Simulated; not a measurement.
# TiO2: B on a Ti site

What does B on a Ti site do to the electrons of TiO2 (C2/c host)? The defect is relaxed in a supercell and its densities are compared with the perfect crystal's.

Program: an electronic-structure code. Level of theory: DFT PBE, scalar-relativistic, plane waves, PAW. These are calculated values, not measurements.

## (1) The structure to begin with

Symmetry: C2/c, No. 15, monoclinic system. The conventional cell has a = 5.412 Å, b = 5.413 Å, c = 5.472 Å, α = 90.00°, β = 118.77°, γ = 90.00°. Ti (site symmetry 2) is surrounded by 6 O at 1.93 to 2.00 Å. O (site symmetry 1) has 3 Ti at 1.93 to 2.00 Å in its first shell of neighbours.

Cell or atoms stand a little off a more symmetric structure (I4_1/amd at a tolerance of 0.3 Å), so results at this geometry aren't those of that ideal crystal.

Structure file:

```
Ti O
1.0
     2.63353   -5.41331   -4.79664
     2.63353    5.41331   -4.79664
    10.82414    0.00000    0.00000
Ti O
16 32
Direct
  0.69205 0.05795 0.25000
  0.19206 0.55795 0.25000
  0.44205 0.30795 0.50000
  0.94205 0.80795 0.50000
  0.19206 0.55795 0.75000
  0.69205 0.05795 0.75000
  0.94205 0.80795 0.00000
  0.44205 0.30795 0.00000
  0.80795 0.44205 0.25000
  0.30795 0.94205 0.25000
  0.55795 0.69205 0.50000
  0.05795 0.19206 0.50000
  0.30795 0.94205 0.75000
  0.80795 0.44205 0.75000
  0.05795 0.19205 0.00000
  0.55795 0.69205 0.00000
  0.72704 0.60581 0.10499
  0.22704 0.10581 0.10499
  0.47704 0.85581 0.35499
  0.97704 0.35581 0.35499
  0.22704 0.10581 0.60499
  0.72704 0.60581 0.60499
  0.97704 0.35581 0.85499
  0.47704 0.85581 0.85499
  0.77296 0.89419 0.39501
  0.27296 0.39419 0.39501
  0.52296 0.14419 0.64501
  0.02296 0.64419 0.64501
  0.27296 0.39419 0.89501
  0.77296 0.89419 0.89501
  0.02296 0.64419 0.14501
  0.52296 0.14419 0.14501
  0.64419 0.52296 0.39501
  0.14419 0.02296 0.39501
  0.39419 0.77296 0.64501
  0.89419 0.27296 0.64501
  0.14419 0.02296 0.89501
  0.64419 0.52296 0.89501
  0.89419 0.27296 0.14501
  0.39419 0.77296 0.14501
  0.85581 0.97704 0.10499
  0.35581 0.47704 0.10499
  0.60581 0.22704 0.35499
  0.10581 0.72704 0.35499
  0.35581 0.47704 0.60499
  0.85581 0.97704 0.60499
  0.10581 0.72704 0.85499
  0.60581 0.22704 0.85499
```

The runs take a perfect supercell of 48 atoms; the defect goes to fractional position (0.692, 0.058, 0.250).

## (2) The perfect supercell

input.yaml

```yaml
crystal:
  lattice:
    - [2.633531, -5.41331, -4.796637]
    - [2.633531, 5.41331, -4.796637]
    - [10.824136, 0.0, 0.0]
  atoms:
    - { symbol: Ti, position: [0.692055, 0.057945, 0.25] }
    - { symbol: Ti, position: [0.192055, 0.557945, 0.25] }
    - { symbol: Ti, position: [0.442055, 0.307945, 0.5] }
    - { symbol: Ti, position: [0.942055, 0.807945, 0.5] }
    - { symbol: Ti, position: [0.192055, 0.557945, 0.75] }
    - { symbol: Ti, position: [0.692055, 0.057945, 0.75] }
    - { symbol: Ti, position: [0.942055, 0.807945, 0.0] }
    - { symbol: Ti, position: [0.442055, 0.307945, 0.0] }
    - { symbol: Ti, position: [0.807945, 0.442055, 0.25] }
    - { symbol: Ti, position: [0.307945, 0.942055, 0.25] }
    - { symbol: Ti, position: [0.557945, 0.692055, 0.5] }
    - { symbol: Ti, position: [0.057945, 0.192055, 0.5] }
    - { symbol: Ti, position: [0.307945, 0.942055, 0.75] }
    - { symbol: Ti, position: [0.807945, 0.442055, 0.75] }
    - { symbol: Ti, position: [0.057945, 0.192055, 0.0] }
    - { symbol: Ti, position: [0.557945, 0.692055, 0.0] }
    - { symbol: O, position: [0.727042, 0.605809, 0.104994] }
    - { symbol: O, position: [0.227042, 0.105809, 0.104994] }
    - { symbol: O, position: [0.477042, 0.855809, 0.354994] }
    - { symbol: O, position: [0.977042, 0.355809, 0.354994] }
    - { symbol: O, position: [0.227042, 0.105809, 0.604994] }
    - { symbol: O, position: [0.727042, 0.605809, 0.604994] }
    - { symbol: O, position: [0.977042, 0.355809, 0.854994] }
    - { symbol: O, position: [0.477042, 0.855809, 0.854994] }
    - { symbol: O, position: [0.772958, 0.894191, 0.395006] }
    - { symbol: O, position: [0.272958, 0.394191, 0.395006] }
    - { symbol: O, position: [0.522958, 0.144191, 0.645006] }
    - { symbol: O, position: [0.022958, 0.644191, 0.645006] }
    - { symbol: O, position: [0.272958, 0.394191, 0.895006] }
    - { symbol: O, position: [0.772958, 0.894191, 0.895006] }
    - { symbol: O, position: [0.022958, 0.644191, 0.145006] }
    - { symbol: O, position: [0.522958, 0.144191, 0.145006] }
    - { symbol: O, position: [0.644191, 0.522958, 0.395006] }
    - { symbol: O, position: [0.144191, 0.022958, 0.395006] }
    - { symbol: O, position: [0.394191, 0.772958, 0.645006] }
    - { symbol: O, position: [0.894191, 0.272958, 0.645006] }
    - { symbol: O, position: [0.144191, 0.022958, 0.895006] }
    - { symbol: O, position: [0.644191, 0.522958, 0.895006] }
    - { symbol: O, position: [0.894191, 0.272958, 0.145006] }
    - { symbol: O, position: [0.394191, 0.772958, 0.145006] }
    - { symbol: O, position: [0.855809, 0.977042, 0.104994] }
    - { symbol: O, position: [0.355809, 0.477042, 0.104994] }
    - { symbol: O, position: [0.605809, 0.227042, 0.354994] }
    - { symbol: O, position: [0.105809, 0.727042, 0.354994] }
    - { symbol: O, position: [0.355809, 0.477042, 0.604994] }
    - { symbol: O, position: [0.855809, 0.977042, 0.604994] }
    - { symbol: O, position: [0.105809, 0.727042, 0.854994] }
    - { symbol: O, position: [0.605809, 0.227042, 0.854994] }
basis:
  ecutwfc: 420
  fft_grid_basis: typed
kpoints:
  mp_grid: { grid: [2, 2, 1] }
hamiltonian:
  xc: pbe
  pseudopotentials: { kind: paw }
scf:
  occupations: { method: gaussian, width: 0.05 }
output:
  forces: true
  stress: false
  eigenvalues: true
  bader: false
  write_density: true
  volumetric_format: npy
```

Started as:

```bash
> dft run input.yaml --threads 4 --pin off --max-ram 10240MiB --backend cpu --events-out ev --progress --plain --runs-dir out
```

The log of the run, cut to the lines that bear on the results:

```text
Warning: RAYON_NUM_THREADS=4 ignored (pool sized by the plan → 4); use --threads N
[...]
Pseudopotentials: kind: paw
Pseudopotential: Ti, paw, valence charge 12, recommended cutoff 420 eV (normal), Ti.paw
Pseudopotential: O, paw, valence charge 6, recommended cutoff 420 eV (normal), O.paw
Functional definition: PBE
[...]
Crystal: 48 atoms, lattice volume = 562.112 Å³
Basis set: ecut = 420 eV, 10985 PW (Γ), exchange–correlation on 108×108×150 points (8 copies of the dense FFT grid, shifted against one another)
Bands: 240, of which v1, the nominal top of the filled ones, is band 192 counted from 1 (191 counted from 0)
Symmetry: 32 space group operations
Space group: C2/c (ITA 15), of the structure as read, at distance tolerance 8.3e-5 Å
[...]
SCF iter   7: F=-58219.820656 eV  HF=-58219.820656 eV  |F-HF|=6.97e-8  |Δ(HF+E_count)|=   1.88e-6  Δρ=3.39e-6  dr2=4.76e-8  ethr=2.60e-11  ⟨swp⟩=8.0  Hψ=2639  notcnv=0
[...]
SCF converged after 7 iterations
Free energy (F): -58219.820656 eV
[...]
E sigma→0 (E₀):  -58219.820656 eV
Fermi energy:    7.950929 eV
[...]
--- Forces (eV/Å), atoms counted from 1 ---
  atom   1  Ti    -0.00000000     0.04064519    -0.00000000
  atom   2  Ti     0.00000000     0.04064519    -0.00000000
  atom   3  Ti    -0.00000000     0.04064519    -0.00000000
  atom   4  Ti    -0.00000000     0.04064519     0.00000000
  atom   5  Ti     0.00000000     0.04064519     0.00000000
  atom   6  Ti     0.00000000     0.04064519     0.00000000
  atom   7  Ti    -0.00000000     0.04064519    -0.00000000
  atom   8  Ti     0.00000000     0.04064519    -0.00000000
[...]
--- Band table (eV) ---
[...]
```

It took 6.8 s on 4 threads of Arm Neoverse V1, shared host; peak memory 2 GiB.

## (3) Relaxing the defect cell

Atoms within 3.2 Å of the site are nudged at random by about 0.03 Å, and the nearest get small starting moments, so that symmetry and spin can break.

input.yaml

```yaml
crystal:
  lattice:
    - [2.633531, -5.41331, -4.796637]
    - [2.633531, 5.41331, -4.796637]
    - [10.824136, 0.0, 0.0]
  atoms:
    - { symbol: B, position: [0.695765504, 0.0567062445, 0.2512169886], spin: 0.5 }
    - { symbol: Ti, position: [0.192055, 0.557945, 0.25] }
    - { symbol: Ti, position: [0.442055, 0.307945, 0.5] }
    - { symbol: Ti, position: [0.942055, 0.807945, 0.5] }
    - { symbol: Ti, position: [0.192055, 0.557945, 0.75] }
    - { symbol: Ti, position: [0.692055, 0.057945, 0.75] }
    - { symbol: Ti, position: [0.942055, 0.807945, 0.0] }
    - { symbol: Ti, position: [0.442055, 0.307945, 0.0] }
    - { symbol: Ti, position: [0.8058203748, 0.4436063932, 0.2564235669] }
    - { symbol: Ti, position: [0.3161904091, 0.9376503932, 0.2491453243] }
    - { symbol: Ti, position: [0.5544328669, 0.693048999, 0.4942506585] }
    - { symbol: Ti, position: [0.057945, 0.192055, 0.5] }
    - { symbol: Ti, position: [0.307945, 0.942055, 0.75] }
    - { symbol: Ti, position: [0.807945, 0.442055, 0.75] }
    - { symbol: Ti, position: [0.057350625, 0.1981771609, -0.0026059838] }
    - { symbol: Ti, position: [0.557945, 0.692055, 0.0] }
    - { symbol: O, position: [0.727042, 0.605809, 0.104994] }
    - { symbol: O, position: [0.227042, 0.105809, 0.104994] }
    - { symbol: O, position: [0.4753160103, 0.8575376385, 0.3577283303], spin: 0.5 }
    - { symbol: O, position: [0.977042, 0.355809, 0.354994] }
    - { symbol: O, position: [0.227042, 0.105809, 0.604994] }
    - { symbol: O, position: [0.727042, 0.605809, 0.604994] }
    - { symbol: O, position: [0.977042, 0.355809, 0.854994] }
    - { symbol: O, position: [0.477042, 0.855809, 0.854994] }
    - { symbol: O, position: [0.7711851174, 0.897060683, 0.3918614508], spin: 0.5 }
    - { symbol: O, position: [0.272958, 0.394191, 0.395006] }
    - { symbol: O, position: [0.522958, 0.144191, 0.645006] }
    - { symbol: O, position: [0.022958, 0.644191, 0.645006] }
    - { symbol: O, position: [0.272958, 0.394191, 0.895006] }
    - { symbol: O, position: [0.772958, 0.894191, 0.895006] }
    - { symbol: O, position: [0.022958, 0.644191, 0.145006] }
    - { symbol: O, position: [0.5168591235, 0.1370523514, 0.1482904272], spin: 0.5 }
    - { symbol: O, position: [0.644191, 0.522958, 0.395006] }
    - { symbol: O, position: [0.144191, 0.022958, 0.395006] }
    - { symbol: O, position: [0.394191, 0.772958, 0.645006] }
    - { symbol: O, position: [0.894191, 0.272958, 0.645006] }
    - { symbol: O, position: [0.144191, 0.022958, 0.895006] }
    - { symbol: O, position: [0.644191, 0.522958, 0.895006] }
    - { symbol: O, position: [0.8951168715, 0.2775177966, 0.1426825743], spin: 0.5 }
    - { symbol: O, position: [0.394191, 0.772958, 0.145006] }
    - { symbol: O, position: [0.8545233603, 0.9769306631, 0.0998738075], spin: 0.5 }
    - { symbol: O, position: [0.355809, 0.477042, 0.104994] }
    - { symbol: O, position: [0.6025042865, 0.2245124116, 0.351568696], spin: 0.5 }
    - { symbol: O, position: [0.105809, 0.727042, 0.354994] }
    - { symbol: O, position: [0.355809, 0.477042, 0.604994] }
    - { symbol: O, position: [0.855809, 0.977042, 0.604994] }
    - { symbol: O, position: [0.105809, 0.727042, 0.854994] }
    - { symbol: O, position: [0.605809, 0.227042, 0.854994] }
magnetization:
  spin_polarized: true
basis:
  ecutwfc: 420
  fft_grid_basis: typed
kpoints:
  mp_grid: { grid: [2, 2, 1] }
hamiltonian:
  xc: pbe
  pseudopotentials: { kind: paw }
scf:
  occupations: { method: gaussian, width: 0.05 }
output:
  forces: true
  stress: false
  eigenvalues: false
  bader: false
  write_density: false
  volumetric_format: npy
  populations: true
relax:
  adjacent_minimum: "off"
  max_steps: 30
  f_tol: 0.05
```

Started as:

```bash
> dft run input.yaml --threads 4 --pin off --max-ram 10240MiB --backend cpu --events-out ev --progress --plain --runs-dir out
```

The log of the run:

```text
settings of this run that can trade accuracy for cost: output.eigenvalues: false. Do not mix this run's numbers with those of runs without the same settings; the input reference describes each key
Warning: RAYON_NUM_THREADS=4 ignored (pool sized by the plan → 4); use --threads N
Engine: dft, aarch64-unknown-linux-gnu
[... 1 set-up line as earlier in the session ...]
Pseudopotential: B, paw, valence charge 3, recommended cutoff 420 eV (normal), B.paw
[... 3 set-up lines as earlier in the session ...]
  parameter kappa = 0.804
  parameter beta = 0.06672455060314922
  exchange = pbe_x(kappa = kappa, mu = beta*pi^2/3)
  correlation = pbe_c(beta = beta)
Crystal: 48 atoms, lattice volume = 562.112 Å³
Basis set: ecut = 420 eV, 10985 PW (Γ), exchange–correlation on 108×108×150 points (8 copies of the dense FFT grid, shifted against one another)
Bands: 238, of which v1, the nominal top of the filled ones, is band 188 counted from 1 (187 counted from 0)
Symmetry: 1 space group operations
Space group: P1 (ITA 1), of the structure as read, at distance tolerance 8.3e-5 Å
Magnetic group: BNS 1.1 (UNI 1), of the structure as read, at distance tolerance 8.3e-5 Å
k-points: 4
Non-local potential: B, projectors of the file, l = 0: 2, l = 1: 2, l = 2: 1
Non-local potential: Ti, projectors of the file, l = 0: 3, l = 1: 2, l = 2: 3, l = 3: 1
Non-local potential: O, projectors of the file, l = 0: 2, l = 1: 2, l = 2: 1
PAW form: soft (Blöchl's): semilocal exchange-correlation on the pseudo side does not see the compensation charge
PAW one-centre angular grid: B, 110 points (default); XC on 64 Gauss nodes
PAW one-centre angular grid: Ti, 590 points (default); XC on 64 Gauss nodes
PAW one-centre angular grid: O, 110 points (default); XC on 64 Gauss nodes
Initial density: superposition of atomic densities (chi_scale 0.1, normalization cell, long waves kept (reshape's long-wave potential 0.31 eV rms))
Starting moments: Σ|m| = 3.5 μB on 7 of 48 sites
Initial wavefunctions: pseudopotential atomic-orbital guess
Functional: x = pbe(κ = 0.804, μ = 0.2195149727645171), c = pbe(β = 0.06672455060314922)
SCF iter   1: F=—  HF=-55871.502316 eV  |F-HF|=—  |Δ(HF+E_count)|=         —  Δρ=4.08e-2 (↑4.08e-2 ↓3.72e-2)  dr2=6.85e1  dr2_m=3.77e-1  M=1.000 μB ∫|m|=2.485 μB  β_m=0.30  ethr=3.10e-3  ⟨swp⟩=4.9  Hψ=7163  notcnv=0  defer=2
Mixer restart at iter 1: flushing history
preconditioner: auto → Kerker (q_TF=auto, 2.550 Å⁻¹)  [metal: Δε(μ)=0.009 eV  Ē_g=9.441 eV  σ=0.050 eV  W_gap=0.10  n_scr=158 (ndim 8)  ℏωp=25.0 eV  f_vac=0.000  D(μ)=15.39/eV (n_scr^D=102)]
spin=Collinear: Kerker preconditioning applied to the charge; magnetization (m = ρ↑ − ρ↓) channel mixes plain (no charge-response kernel on spin).
SCF iter   2: F=—  HF=-55863.447988 eV  |F-HF|=—  |Δ(HF+E_count)|=    8.05e0  Δρ=2.49e-2 (↑2.49e-2 ↓2.40e-2)  dr2=3.22e1  dr2_m=2.61e-1  M=1.000 μB ∫|m|=2.132 μB  β_m=0.50  ethr=3.10e-3  ⟨swp⟩=3.0  Hψ=3241  notcnv=0  defer=354
SCF iter   3: F=—  HF=-55864.283231 eV  |F-HF|=—  |Δ(HF+E_count)|=   8.35e-1  Δρ=1.24e-2 (↑1.12e-2 ↓1.24e-2)  dr2=5.51e0  dr2_m=6.68e-2  M=1.000 μB ∫|m|=1.600 μB  β_m=0.60  ethr=3.10e-3  ⟨swp⟩=2.0  Hψ=3002  notcnv=0  defer=358
SCF iter   4: F=—  HF=-55865.426631 eV  |F-HF|=—  |Δ(HF+E_count)|=    1.14e0  Δρ=8.84e-3 (↑7.37e-3 ↓8.84e-3)  dr2=1.31e0  dr2_m=3.64e-2  M=1.000 μB ∫|m|=1.421 μB  β_m=0.61  ethr=1.47e-3  ⟨swp⟩=2.5  Hψ=3048  notcnv=0  defer=344
SCF iter   5: F=—  HF=-55865.482947 eV  |F-HF|=—  |Δ(HF+E_count)|=   5.63e-2  Δρ=3.89e-3 (↑3.38e-3 ↓3.89e-3)  dr2=3.93e-1  dr2_m=1.22e-2  M=1.000 μB ∫|m|=1.361 μB  β_m=0.70  ethr=3.49e-4  ⟨swp⟩=2.0  Hψ=2712  notcnv=0  defer=344
SCF iter   6: F=—  HF=-55865.545757 eV  |F-HF|=—  |Δ(HF+E_count)|=   6.28e-2  Δρ=1.93e-3 (↑1.81e-3 ↓1.93e-3)  dr2=1.13e-1  dr2_m=2.75e-3  M=0.994 μB ∫|m|=1.315 μB  β_m=0.72  ethr=1.05e-4  ⟨swp⟩=2.0  Hψ=2764  notcnv=0  defer=344
[... 119 lines left out ...]
    - { symbol: O, position: [0.5458961778660466, 0.9243543510743325, 0.33387643273542555] }
    - { symbol: O, position: [0.9793776969191523, 0.3491631793438263, 0.35346611008883944] }
    - { symbol: O, position: [0.22891613947217027, 0.11325637077500468, 0.6056402614360443] }
    - { symbol: O, position: [0.7379739334590254, 0.6134541292783324, 0.5884649387156717] }
    - { symbol: O, position: [0.9587675950341703, 0.35356450332660194, 0.8660364921340384] }
    - { symbol: O, position: [0.4756656709341813, 0.8600813693782978, 0.854505096687712] }
    - { symbol: O, position: [0.7828217691977399, 0.9274747590464625, 0.4033122419259076] }
    - { symbol: O, position: [0.27526269748201654, 0.39474614793769264, 0.39068094442432155] }
    - { symbol: O, position: [0.5231096659551882, 0.14770066262625425, 0.6471148095720458] }
    - { symbol: O, position: [0.023765051300325024, 0.6369084892863439, 0.6454653196962169] }
    - { symbol: O, position: [0.2574181515353262, 0.3851931028987021, 0.8934536145720847] }
    - { symbol: O, position: [0.7724024941494446, 0.8877685093004993, 0.8910917846554315] }
    - { symbol: O, position: [0.018012379481895657, 0.6244730749316703, 0.14375763196024216] }
    - { symbol: O, position: [0.5066512140699229, 0.16159713083892172, 0.12440150511172007] }
    - { symbol: O, position: [0.6395770858090756, 0.5281799522827454, 0.38259340881165216] }
    - { symbol: O, position: [0.16590563768630076, 0.014536135548735868, 0.3979374078006338] }
    - { symbol: O, position: [0.3993519773854679, 0.7766599654453685, 0.6372957290734858] }
    - { symbol: O, position: [0.897951945636908, 0.2723219128887078, 0.6434608616212718] }
    - { symbol: O, position: [0.14307963489315692, 0.0214815968467613, 0.8919541428578961] }
    - { symbol: O, position: [0.6327745234540768, 0.5312715418294208, 0.8825572791744998] }
    - { symbol: O, position: [0.8345908407990621, 0.20743158571642017, 0.18729216964103373] }
    - { symbol: O, position: [0.40263344541331036, 0.774357549883342, 0.14908149300131113] }
    - { symbol: O, position: [0.858533763313272, 0.950302773317497, 0.09719224371501017] }
    - { symbol: O, position: [0.3519074199150073, 0.4893104107069064, 0.09712842353797291] }
    - { symbol: O, position: [0.6049873273304325, 0.20348464516816572, 0.38152788583952485] }
    - { symbol: O, position: [0.10135091214214559, 0.727198296508516, 0.35008051251350025] }
    - { symbol: O, position: [0.36399198635216207, 0.48806181193647086, 0.5984767433525661] }
    - { symbol: O, position: [0.8640794506065271, 0.9782770629928478, 0.6028769537131111] }
    - { symbol: O, position: [0.11701923388089946, 0.7272736007692695, 0.8470224910831771] }
    - { symbol: O, position: [0.605279503511138, 0.23201438918288975, 0.8469539647422553] }
--- Löwdin populations: 48 sites ---
  site symbol       q [e]    m [muB]
     0      B      2.4270    -0.0218
     1     Ti     10.6233    -0.0021
     2     Ti     10.6340    -0.0112
     3     Ti     10.6386    -0.0140
     4     Ti     10.6259    -0.0018
     5     Ti     10.6313    -0.0090
     6     Ti     10.6577    -0.0021
     7     Ti     10.6517    -0.0010
     8     Ti     10.6051    -0.0097
     9     Ti     10.6336    -0.0119
    10     Ti     10.6049    -0.0311
    11     Ti     10.6307    -0.0046
    12     Ti     10.6344    -0.0024
    13     Ti     10.6360    -0.0011
    14     Ti     10.6056    -0.0051
    15     Ti     10.6334    -0.0016
    16      O      6.6464     0.0042
    17      O      6.6265     0.0184
    18      O      6.4749     0.3464
    19      O      6.6496     0.0099
    20      O      6.6355     0.0156
    21      O      6.6360     0.0079
    22      O      6.6533     0.0026
    23      O      6.6419     0.0039
    24      O      6.4905     0.2277
    25      O      6.6506     0.0105
    26      O      6.6293     0.0407
    27      O      6.6525     0.0014
    28      O      6.6544     0.0026
    29      O      6.6469     0.0093
    30      O      6.6469     0.0017
    31      O      6.4962     0.0083
    32      O      6.6597     0.0135
    33      O      6.6558     0.0400
    34      O      6.6470     0.0243
    35      O      6.6484     0.0042
    36      O      6.6321     0.0078
    37      O      6.6372     0.0023
    38      O      6.5420     0.0826
    39      O      6.6658     0.0104
    40      O      6.4928     0.0208
    41      O      6.6450     0.0020
    42      O      6.5123     0.1160
    43      O      6.6500     0.0155
    44      O      6.6517    -0.0004
    45      O      6.6347     0.0807
    46      O      6.6449     0.0034
    47      O      6.6374     0.0022
  spilling = 0.003570 (of n_electrons = 375.000000)
settings of this run that can trade accuracy for cost: output.eigenvalues: false. Do not mix this run's numbers with those of runs without the same settings; the input reference describes each key
```

It took 11 min on 4 threads of Arm Neoverse V1, shared host; peak memory 2.9 GiB.

```csv
step,energy from step 1 (eV),largest force component (eV/Å)
1,0.000,1.806
2,-1.102,1.397
3,-1.781,0.940
4,-2.092,1.970
5,-2.988,0.923
6,-3.458,1.332
7,-3.994,0.449
8,-3.941,1.546
9,-4.117,0.252
10,-4.150,0.162
11,-4.154,0.176
12,-4.166,0.105
13,-4.168,0.094
14,-4.170,0.072
15,-4.170,0.047
16,-4.170,0.047
```

[end of part 1 of 3]
